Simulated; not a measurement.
# BAs: random displacements

Aim: for BAs, compute energies and forces of randomly disturbed cells.

Method: DFT r2SCAN, scalar-relativistic, plane waves, PAW.

## Step 1: The structure to begin with

The structure is cubic, space group F-43m (No. 216). The conventional cell has a = 4.777 Å, b = 4.777 Å, c = 4.777 Å, α = 90.00°, β = 90.00°, γ = 90.00°. Around B (site symmetry -43m) lie 4 As at 2.07 Å. As (site symmetry -43m) is surrounded by 4 B at 2.07 Å.

Coordinates:

```cif
data_structure
_symmetry_space_group_name_H-M 'P 1'
_symmetry_Int_Tables_number 1
_cell_length_a 4.7770
_cell_length_b 4.7770
_cell_length_c 4.7770
_cell_angle_alpha 90.000
_cell_angle_beta 90.000
_cell_angle_gamma 90.000
_cell_volume 109.01
loop_
_atom_site_label
_atom_site_type_symbol
_atom_site_fract_x
_atom_site_fract_y
_atom_site_fract_z
_atom_site_occupancy
B1 B 0.00000 0.50000 0.50000 1
B2 B 0.50000 0.00000 0.50000 1
B3 B 0.50000 0.50000 0.00000 1
B4 B 0.00000 0.00000 0.00000 1
As1 As 0.75000 0.75000 0.75000 1
As2 As 0.25000 0.25000 0.75000 1
As3 As 0.25000 0.75000 0.25000 1
As4 As 0.75000 0.25000 0.25000 1
```

The cell is taken as given, not relaxed at this level.

## Step 2: Zero of energy

The cell is repeated 4 times, 8 atoms in all. The reference gives a free energy of -20085.3669 eV, pressure 0.61 GPa, largest force 0.000 eV/Å and gap on the mesh 1.38 eV. It was computed beforehand with the settings of the runs below.

## Step 3: The scan: random displacements

All atoms are moved at random with no net shift, in some cells together with a random strain.

## Step 4: Point rms move = 0.149 Å

The input, input.yaml:

```yaml
crystal:
  lattice:
    - [4.7805177086, 0.0254165781, 0.0687780665]
    - [-0.0254165781, -4.8020488846, -0.0319353506]
    - [-0.0687780665, -0.0319353506, -4.7244725921]
  atoms:
    - { symbol: B, position: [-0.0223882158, 0.5113612973, 0.4978286204] }
    - { symbol: B, position: [0.502809832, 0.0078413185, 0.538546804] }
    - { symbol: B, position: [0.5067368275, 0.4697625922, -0.0218018403] }
    - { symbol: B, position: [-0.0174912637, -0.006808925, 0.0083674686] }
    - { symbol: As, position: [0.7322333225, 0.7691595792, 0.7361202021] }
    - { symbol: As, position: [0.274678624, 0.2477733939, 0.7593262089] }
    - { symbol: As, position: [0.2681967968, 0.7732051241, 0.2239859143] }
    - { symbol: As, position: [0.7552240767, 0.2277056199, 0.2576266221] }
basis:
  ecutwfc: 500
kpoints:
  mp_grid: { grid: [6, 6, 6] }
hamiltonian:
  xc: r2scan
scf:
  occupations: { method: gaussian, width: 0.05 }
output:
  forces: true
  stress: true
  eigenvalues: true
```

Run with:

```console
$ dft run input.yaml --threads 1 --pin off --max-ram 2560MiB --backend cpu --events-out ev --progress --plain --runs-dir out
```

The program printed (excerpt; [...] marks lines left out):

```text
Warning: RAYON_NUM_THREADS=1 ignored (pool sized by the plan → 1); use --threads N
[...]
Pseudopotentials: kind: paw
Pseudopotential: B, paw, valence charge 3, recommended cutoff 500 eV (meta_gga), B.paw
Pseudopotential: As, paw, valence charge 15, recommended cutoff 500 eV (meta_gga), As.paw
Functional definition: r2SCAN
[...]
Crystal: 8 atoms, lattice volume = 108.426 Å³
Basis set: ecut = 500 eV, 2761 PW (Γ), exchange–correlation on 144×144×144 points (64 copies of the dense FFT grid, shifted against one another)
Bands: 44, of which v1, the nominal top of the filled ones, is band 36 counted from 1 (35 counted from 0)
Symmetry: 1 space group operations
Space group: P1 (ITA 1), of the structure as read, at distance tolerance 4.8e-5 Å
k-points: 112 of 216 (time reversal used)
[...]
SCF iter   1: F=—  HF=-20083.106156 eV  |F-HF|=—  |Δ(HF+E_count)|=         —  Δρ=6.28e-3  dr2=4.93e-2  dr2_τ=4.06e-1  ethr=1.77e-3  ⟨swp⟩=6.6  Hψ=19790  notcnv=0  defer=9
[...]
SCF iter   7: F=-20083.202568 eV  HF=-20083.202568 eV  |F-HF|=3.07e-8  |Δ(HF+E_count)|=   4.16e-8  Δρ=4.65e-6  dr2=2.23e-8  dr2_τ=9.28e-10  ethr=1.39e-10  ⟨swp⟩=9.1  Hψ=18696  notcnv=0
[...]
SCF converged after 7 iterations
Free energy (F): -20083.202568 eV
[...]
E sigma→0 (E₀):  -20083.202566 eV
Entropy (-TS):   -0.000005 eV (-0.001 meV/atom)
Fermi energy:    11.709221 eV
[...]
--- Forces (eV/Å), atoms counted from 1 ---
  atom   1  B      2.23513432    -0.07585408     0.59487635
  atom   2  B     -1.58230412    -0.84191673     4.46534618
  atom   3  B      1.72859611    -3.23483335    -2.74197261
  atom   4  B      1.41966004    -0.46341365     1.04115250
  atom   5  As     2.93222769     4.11195123    -2.38350910
  atom   6  As    -5.37106553    -0.06005414     1.49397745
  atom   7  As    -0.97900770     2.67932890    -2.10492683
  atom   8  As    -0.38323651    -2.11518104    -0.36494117
[...]
--- Stress (GPa, compression-positive) ---
        6.252896       1.598544      -8.147882
        1.598545       5.688914       0.071632
       -8.147882       0.071632       7.334508
  P = ⅓ Tr σ = 6.4254 GPa (64.254 kbar)
--- Band table (eV; the first three rows and the last of 112) ---
[...]
```

Run time: 2.6 min. Hardware: 1 thread of Intel Xeon at 2.50GHz (Skylake/Cascade Lake), shared host; peak memory 0.83 GiB.

## Step 5: At rms move = 0.097 Å

The input, input.yaml:

```yaml
crystal:
  lattice:
    - [4.777, 0.0, 0.0]
    - [0.0, -4.777, 0.0]
    - [0.0, 0.0, -4.777]
  atoms:
    - { symbol: B, position: [0.0031266227, 0.5083192074, 0.4937114661] }
    - { symbol: B, position: [0.5117249951, -0.0124631631, 0.508848022] }
    - { symbol: B, position: [0.4964353522, 0.5062794207, -0.0106189856] }
    - { symbol: B, position: [-0.0159263513, -0.0165347734, -0.0015931367] }
    - { symbol: As, position: [0.7561747916, 0.7394527881, 0.7496148119] }
    - { symbol: As, position: [0.2338036728, 0.2704882981, 0.7398752146] }
    - { symbol: As, position: [0.2608566473, 0.77237378, 0.2638524915] }
    - { symbol: As, position: [0.7538042696, 0.2320844422, 0.2563101162] }
basis:
  ecutwfc: 500
kpoints:
  mp_grid: { grid: [6, 6, 6] }
hamiltonian:
  xc: r2scan
scf:
  occupations: { method: gaussian, width: 0.05 }
output:
  forces: true
  stress: true
  eigenvalues: true
```

Run with:

```console
$ dft run input.yaml --threads 1 --pin off --max-ram 2560MiB --backend cpu --events-out ev --progress --plain --runs-dir out
```

The program printed (excerpt; [...] marks lines left out):

```text
Warning: RAYON_NUM_THREADS=1 ignored (pool sized by the plan → 1); use --threads N
[...]
Pseudopotentials: kind: paw
Pseudopotential: B, paw, valence charge 3, recommended cutoff 500 eV (meta_gga), B.paw
Pseudopotential: As, paw, valence charge 15, recommended cutoff 500 eV (meta_gga), As.paw
Functional definition: r2SCAN
[...]
Crystal: 8 atoms, lattice volume = 109.010 Å³
Basis set: ecut = 500 eV, 2777 PW (Γ), exchange–correlation on 144×144×144 points (64 copies of the dense FFT grid, shifted against one another)
Bands: 44, of which v1, the nominal top of the filled ones, is band 36 counted from 1 (35 counted from 0)
Symmetry: 1 space group operations
Space group: P1 (ITA 1), of the structure as read, at distance tolerance 4.8e-5 Å
k-points: 112 of 216 (time reversal used)
[...]
SCF converged after 7 iterations
Free energy (F): -20084.685455 eV
[...]
E sigma→0 (E₀):  -20084.685455 eV
Fermi energy:    11.766642 eV
[...]
--- Forces (eV/Å), atoms counted from 1 ---
  atom   1  B     -0.25782630     0.17150959     0.76186648
  atom   2  B     -0.49578788    -1.79029625    -0.57525753
  atom   3  B     -0.11809829     0.65710313    -1.34820133
  atom   4  B      1.59109881    -1.51189348    -0.28885490
  atom   5  As    -0.63133299     0.06792909    -0.09851550
  atom   6  As     1.30502220     2.05650643    -1.28740881
  atom   7  As    -0.73856515     1.87273684     1.91678028
  atom   8  As    -0.65450653    -1.52359213     0.91958956
[...]
--- Stress (GPa, compression-positive) ---
        2.277727      -0.656308      -1.481864
       -0.656308       1.556920       0.246705
       -1.481864       0.246705       2.164658
  P = ⅓ Tr σ = 1.9998 GPa (19.998 kbar)
--- Band table (eV; the first three rows and the last of 112) ---
[...]
```

It took 3 min on 1 thread of Intel Xeon at 2.50GHz (Skylake/Cascade Lake), shared host; peak memory 0.84 GiB.

## Step 6: At rms move = 0.641 Å

The input, input.yaml:

```yaml
crystal:
  lattice:
    - [4.9526707788, -0.0782055021, -0.0123401969]
    - [0.0782055021, -4.6472602963, -0.1456502927]
    - [0.0123401969, -0.1456502927, -4.7585090629]
  atoms:
    - { symbol: B, position: [-0.1264389852, 0.5584683535, 0.4532318737] }
    - { symbol: B, position: [0.5822071177, 0.0252054969, 0.4257415773] }
    - { symbol: B, position: [0.4102822095, 0.4343812233, 0.0014977603] }
    - { symbol: B, position: [0.0989174485, 0.1266813064, -0.001016877] }
    - { symbol: As, position: [0.797344867, 0.8425463046, 0.8496463298] }
    - { symbol: As, position: [0.220510949, 0.2286498947, 0.7833454851] }
    - { symbol: As, position: [0.235471022, 0.5339107528, 0.2559674635] }
    - { symbol: As, position: [0.7817053717, 0.2501566678, 0.2315863875] }
basis:
  ecutwfc: 500
kpoints:
  mp_grid: { grid: [6, 6, 6] }
hamiltonian:
  xc: r2scan
scf:
  occupations: { method: gaussian, width: 0.05 }
output:
  forces: true
  stress: true
  eigenvalues: true
```

Run with:

```console
$ dft run input.yaml --threads 1 --pin off --max-ram 2560MiB --backend cpu --events-out ev --progress --plain --runs-dir out
```

The program printed (excerpt; [...] marks lines left out):

```text
Warning: RAYON_NUM_THREADS=1 ignored (pool sized by the plan → 1); use --threads N
[...]
Pseudopotentials: kind: paw
Pseudopotential: B, paw, valence charge 3, recommended cutoff 500 eV (meta_gga), B.paw
Pseudopotential: As, paw, valence charge 15, recommended cutoff 500 eV (meta_gga), As.paw
Functional definition: r2SCAN
[...]
Crystal: 8 atoms, lattice volume = 109.389 Å³
Basis set: ecut = 500 eV, 2793 PW (Γ), exchange–correlation on 160×144×144 points (64 copies of the dense FFT grid, shifted against one another)
Bands: 44, of which v1, the nominal top of the filled ones, is band 36 counted from 1 (35 counted from 0)
Symmetry: 1 space group operations
Space group: P1 (ITA 1), of the structure as read, at distance tolerance 4.8e-5 Å
k-points: 112 of 216 (time reversal used)
[...]
SCF converged after 9 iterations
Free energy (F): -20057.590907 eV
[...]
E sigma→0 (E₀):  -20057.589223 eV
Entropy (-TS):   -0.003368 eV (-0.421 meV/atom)
Fermi energy:    10.852508 eV
[...]
--- Forces (eV/Å), atoms counted from 1 ---
  atom   1  B      1.20414459    -2.96310404    -1.71667711
  atom   2  B     -4.27804321     7.54223385    -6.65163818
  atom   3  B     10.76632991     1.15730673     7.02121258
  atom   4  B    -28.35801663    20.90703325   -44.04476444
  atom   5  As    -1.87961608     2.64450292     3.16491395
  atom   6  As    26.95689680   -17.18047456    49.90524978
  atom   7  As    -5.93706684    -8.67366632   -12.12061266
  atom   8  As     1.52532434    -3.43382031     4.44213428
[...]
--- Stress (GPa, compression-positive) ---
       48.594180     -31.474904      52.885437
      -31.474910      42.581228     -24.744929
       52.885439     -24.744915      99.429349
  P = ⅓ Tr σ = 63.5349 GPa (635.349 kbar)
--- Band table (eV; the first three rows and the last of 112) ---
[...]
```

Run time: 3.6 min. Hardware: 1 thread of Intel Xeon at 2.50GHz (Skylake/Cascade Lake), shared host; peak memory 0.85 GiB.

## Step 7: rms move = 0.242 Å

The input, input.yaml:

```yaml
crystal:
  lattice:
    - [4.777, 0.0, 0.0]
    - [0.0, -4.777, 0.0]
    - [0.0, 0.0, -4.777]
  atoms:
    - { symbol: B, position: [0.0151829511, 0.5268028932, 0.4828679492] }
    - { symbol: B, position: [0.5593939594, 0.0094476983, 0.5192918488] }
    - { symbol: B, position: [0.4515003749, 0.4320452289, -0.0299302136] }
    - { symbol: B, position: [-0.0073065728, -0.0245416497, 0.0369547438] }
    - { symbol: As, position: [0.7803959775, 0.7656747958, 0.7590943626] }
    - { symbol: As, position: [0.2156746044, 0.2829054371, 0.7171829352] }
    - { symbol: As, position: [0.2486615377, 0.7661760373, 0.2684740802] }
    - { symbol: As, position: [0.7364971678, 0.2414895591, 0.2460642938] }
basis:
  ecutwfc: 500
kpoints:
  mp_grid: { grid: [6, 6, 6] }
hamiltonian:
  xc: r2scan
scf:
  occupations: { method: gaussian, width: 0.05 }
output:
  forces: true
  stress: true
  eigenvalues: true
```

Run with:

```console
$ dft run input.yaml --threads 1 --pin off --max-ram 2560MiB --backend cpu --events-out ev --progress --plain --runs-dir out
```

The program printed (excerpt; [...] marks lines left out):

```text
[...]
SCF converged after 7 iterations
Free energy (F): -20081.787929 eV
[...]
E sigma→0 (E₀):  -20081.787921 eV
Entropy (-TS):   -0.000016 eV (-0.002 meV/atom)
Fermi energy:    11.783863 eV
[...]
--- Forces (eV/Å), atoms counted from 1 ---
  atom   1  B     -3.11187412    -0.02890578     0.15933819
  atom   2  B     -3.94238050     0.05374631     0.08726240
  atom   3  B      3.76085712    -4.70661164    -3.75469974
  atom   4  B      0.09765595    -2.45394331     1.52101066
  atom   5  As    -1.93433838     2.74775608    -0.41360187
  atom   6  As     0.63793603     5.37383453    -0.25466161
  atom   7  As     3.62433900     0.79193373     1.47323637
  atom   8  As     0.86780569    -1.77777767     1.18214280
[...]
--- Stress (GPa, compression-positive) ---
        8.355145      -0.928539      -3.260394
       -0.928539       7.852956      -4.848291
       -3.260393      -4.848291      12.170309
  P = ⅓ Tr σ = 9.4595 GPa (94.595 kbar)
--- Band table (eV; the first three rows and the last of 112) ---
[...]
```

Wall time 2.8 min (1 thread of Intel Xeon at 2.50GHz (Skylake/Cascade Lake), shared host); peak memory 0.83 GiB.

## Step 8: Results of the scan

All points in order; energies are free energies above the reference cell:

```tsv
rms move (Å)	ΔE (meV/atom)	largest force (eV/Å)	shortest distance (Å)	pressure (GPa)	gap on the mesh (eV)
0.000	0.0	0.00	2.07	0.6	1.38
0.097	85.2	2.78	1.97	2.0	0.96
0.149	270.5	5.58	1.82	6.4	0.21
0.242	447.4	7.10	1.80	9.5	0.20
0.641	3472.0	59.27	1.26	63.5	0.00
```

Where the gap reads zero, the mesh chosen for the insulator is on the coarse side.

## Step 9: Outcome

| quantity | value |
| --- | --- |
| costliest cell | 3472.0 meV/atom at an rms move of 0.641 Å |

The cost runs from 85.2 to 3472.0 meV/atom. Energy over the square of the rms move lies between 7.6 and 12.2 eV/Å² per atom; a harmonic solid under isotropic random moves would keep it roughly constant, while strain and close contacts change it. The gap on the mesh, 1.38 eV at the start, reads zero at rms move = 0.641. Where forces pass 15 eV/Å atoms stand far too close, the PAW spheres overlap strongly and those numbers are rough.
